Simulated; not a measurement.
# FeSe2: what a guessed cell relaxes into, part 2 of 2

Aim: relax a trial structure of FeSe2 and see where it ends.

DFT PBE, scalar-relativistic, plane waves, PAW. The steps go on from the part before.

## (4) Relaxation on the finer mesh

The end of the coarse run is made exact in the group found at a tolerance of 0.06 Å and reduced to its primitive cell.

The input, input.yaml:

```yaml
crystal:
  lattice:
    - [4.1631297469, 0.0, 0.0]
    - [0.0, 4.1631297469, 0.0]
    - [0.0, 0.0, 3.30138927]
  atoms:
    - { symbol: Fe, position: [0.0, 0.0, 0.5], spin: 2.91 }
    - { symbol: Se, position: [0.0, 0.5, 0.0] }
    - { symbol: Se, position: [0.5, 0.0, 0.0] }
basis:
  ecutwfc: 420
kpoints:
  mp_grid: { grid: [12, 12, 14] }
hamiltonian:
  xc: pbe
scf:
  occupations: { method: gaussian, width: 0.1 }
output:
  forces: true
  stress: true
  eigenvalues: true
  populations: true
magnetization:
  spin_polarized: true
relax:
  adjacent_minimum: "off"
  f_tol: 0.01
  max_steps: 80
  cell: { stress_tol: 0.05 }
```

Command:

```console
$ dft run input.yaml --threads 1 --pin off --max-ram 2560MiB --backend cpu --events-out ev --progress --plain --runs-dir out
```

Log, cut to the lines that bear on the results:

```text
Warning: RAYON_NUM_THREADS=1 ignored (pool sized by the plan → 1); use --threads N
[...]
Pseudopotentials: kind: paw
Pseudopotential: Fe, paw, valence charge 16, recommended cutoff 420 eV (normal), Fe.paw
Pseudopotential: Se, paw, valence charge 16, recommended cutoff 420 eV (normal), Se.paw
Functional definition: PBE
[...]
Crystal: 3 atoms, lattice volume = 57.219 Å³
Basis set: ecut = 420 eV, 1115 PW (Γ), exchange–correlation on 60×60×48 points (8 copies of the dense FFT grid, shifted against one another)
Bands: 31, of which v1, the nominal top of the filled ones, is band 24 counted from 1 (23 counted from 0)
Symmetry: 16 space group operations
Space group: P4/mmm (ITA 123), of the structure as read, at distance tolerance 3.9e-5 Å
Magnetic group: BNS 123.339 (UNI 999), of the structure as read, at distance tolerance 3.9e-5 Å
k-points: 224 of 2016
[...]
Starting moments: Σ|m| = 2.91 μB on 1 of 3 sites
[...]
        0.000000      -0.019377       0.000000
        0.000000       0.000000      -0.008853
  P = ⅓ Tr σ = -0.0159 GPa (-0.159 kbar)
--- Band table (eV; the first three rows and the last of 448) ---
[...]
--- Relaxed structure (3 steps of the walk, 3 accepted, 1 SCFs on fresh bases) ---
  F+E_penalty+E_count = -15417.72416900 eV   max|allowed force component| = 1.381e-30 eV/Å   (the final SCF, on the basis selected at the relaxed cell)
  cell:  # Å, volume = 57.8220 Å³
    - [4.206749720337176, 3.1210889657160157e-34, 0.0]
    - [3.1210889657160157e-34, 4.206749720337176, 0.0]
    - [0.0, 0.0, 3.2673808780180886]
  atoms:
    - { symbol: Fe, position: [2.8744077698470845e-36, -3.764777694626174e-39, 0.4999999999999999] }
    - { symbol: Se, position: [-2.8461719371373895e-36, 0.5, 0.0] }
    - { symbol: Se, position: [0.5, -3.764777694626035e-39, 0.0] }
--- Löwdin populations: 3 sites ---
  site symbol       q [e]    m [muB]
     0     Fe     15.3280     2.7428
     1     Se     16.2283     0.0152
     2     Se     16.2283     0.0152
  spilling = 0.004489 (of n_electrons = 48.000000)
```

Wall time 3.4 min (1 thread of Arm Neoverse V2, shared host); peak memory 0.79 GiB.

Relaxation path:

| step | E - E(step 1) (eV/cell) | largest force component (eV/Å) | pressure (GPa) | volume (Å³) |
| --- | --- | --- | --- | --- |
| 1 | 0.0000 | 0.0000 | 0.78 | 57.22 |
| 2 | -0.0048 | 0.0000 | -0.12 | 57.91 |
| 3 | -0.0049 | 0.0000 | -0.02 | 57.82 |
| 4 | -0.0050 | 0.0000 | -0.02 | 57.82 |

Step 1 is the start. Step 4 repeats the geometry before it on a plane-wave basis chosen anew for that cell, so its energy need not be comparable with the rows above.

|  | before | after | change |
| --- | --- | --- | --- |
| a (Å) | 4.163 | 4.207 | +1.0 % |
| b (Å) | 4.163 | 4.207 | +1.0 % |
| c (Å) | 3.301 | 3.267 | -1.0 % |
| volume (Å³/atom) | 19.07 | 19.27 | +1.1 % |
| shortest distance (Å) | 2.657 | 2.663 | +0.3 % |
| space group (0.01 Å) | P4/mmm | P4/mmm | same |

The run keeps the 16 symmetry operations of the start, so it could not have lowered the symmetry.

Per atom:

```
atom  moment in the atom's sphere (μB)  Löwdin electrons
 Fe1                              2.73             15.33
 Se2                             -0.01             16.23
 Se3                             -0.01             16.23
```

The Löwdin counts miss 0.22 of the 48 electrons, which the atomic orbitals do not span, so they are no charges.

## (5) A run with other settings

The input, input.yaml:

```yaml
crystal:
  lattice:
    - [4.2067497203, 0.0, 0.0]
    - [0.0, 4.2067497203, 0.0]
    - [0.0, 0.0, 3.267380878]
  atoms:
    - { symbol: Fe, position: [0.0, 0.0, 0.5], spin: 2.91 }
    - { symbol: Se, position: [0.0, 0.5, 0.0] }
    - { symbol: Se, position: [0.5, 0.0, 0.0] }
basis:
  ecutwfc: 420
kpoints:
  mp_grid: { grid: [12, 12, 14] }
hamiltonian:
  xc: pbe
  pseudopotentials: { kind: nc }
scf:
  occupations: { method: gaussian, width: 0.1 }
  max_iter: 50
output:
  forces: true
  eigenvalues: true
  stress: true
magnetization:
  spin_polarized: true
  spin_orbit: true
```

Command:

```console
$ dft run input.yaml --threads 1 --pin off --max-ram 2560MiB --backend cpu --events-out ev --progress --plain --runs-dir out
```

Log:

```text
Error: 2 input errors — fix all and re-run
  1. inconsistent input (magnetization.spin_orbit, magnetization.noncollinear): true requires noncollinear: true — spin–orbit coupling acts on 2-spinor wavefunctions; set both flags
  2. inconsistent input (magnetization.spin_orbit, hamiltonian.pseudopotentials.kind): true requires a fully-relativistic hamiltonian.pseudopotentials.kind (nc_fr or paw_fr), or kind: all_electron without datasets and paw, which then solves Dirac's equation on LAPW. paw_fr resolves this project's PAW files (source: dft) by j as it reads them
```

Wall time 0.02 s (1 thread of Arm Neoverse V2, shared host); peak memory 0.031 GiB.

## (6) Why it ended so

The program refused the input before any cycle. It says: «2 input errors — fix all and re-run 1. inconsistent input (magnetization.spin_orbit, magnetization.noncollinear): true requires noncollinear: true — spin–orbit coupling acts on 2-spinor wavefunctions; set both flags»

Look at the input: magnetization.spin_orbit is true. Spin-orbit coupling needs two-component spinors and fully relativistic potentials, and the input doesn't provide both.

What to do: delete magnetization.spin_orbit (the default then holds).

## (7) What came out

The summary covers parts 1 to 2. Changes of volume or cell count from the first structure of part 1.

```
                              quantity                                                                      value
symmetry at the end (tolerance 0.05 Å)                                               space group P4/mmm (No. 123)
                     conventional cell  a = 4.207 Å, b = 4.207 Å, c = 3.267 Å, α = 90.00°, β = 90.00°, γ = 90.00°
                                volume                                                              19.27 Å³/atom
              energy over the elements                                                              +0.31 eV/atom
                       gap on the mesh                                                               none (metal)
                          total moment                                                               2.77 μB/cell
```

The space group P4/mmm (No. 123) is kept, and the volume per atom grows by 20.1 % from the first guess. With a positive formation energy it can't be a ground state. No finished test with a distortion of lower symmetry is shown, so the end may be a saddle point. With one magnetic atom in the cell only ferromagnetic order fits, and no U was applied, so an antiferromagnetic state was not tested. Without a U such compounds often come out metallic though many are antiferromagnetic insulators. Other magnetic orders were not searched.
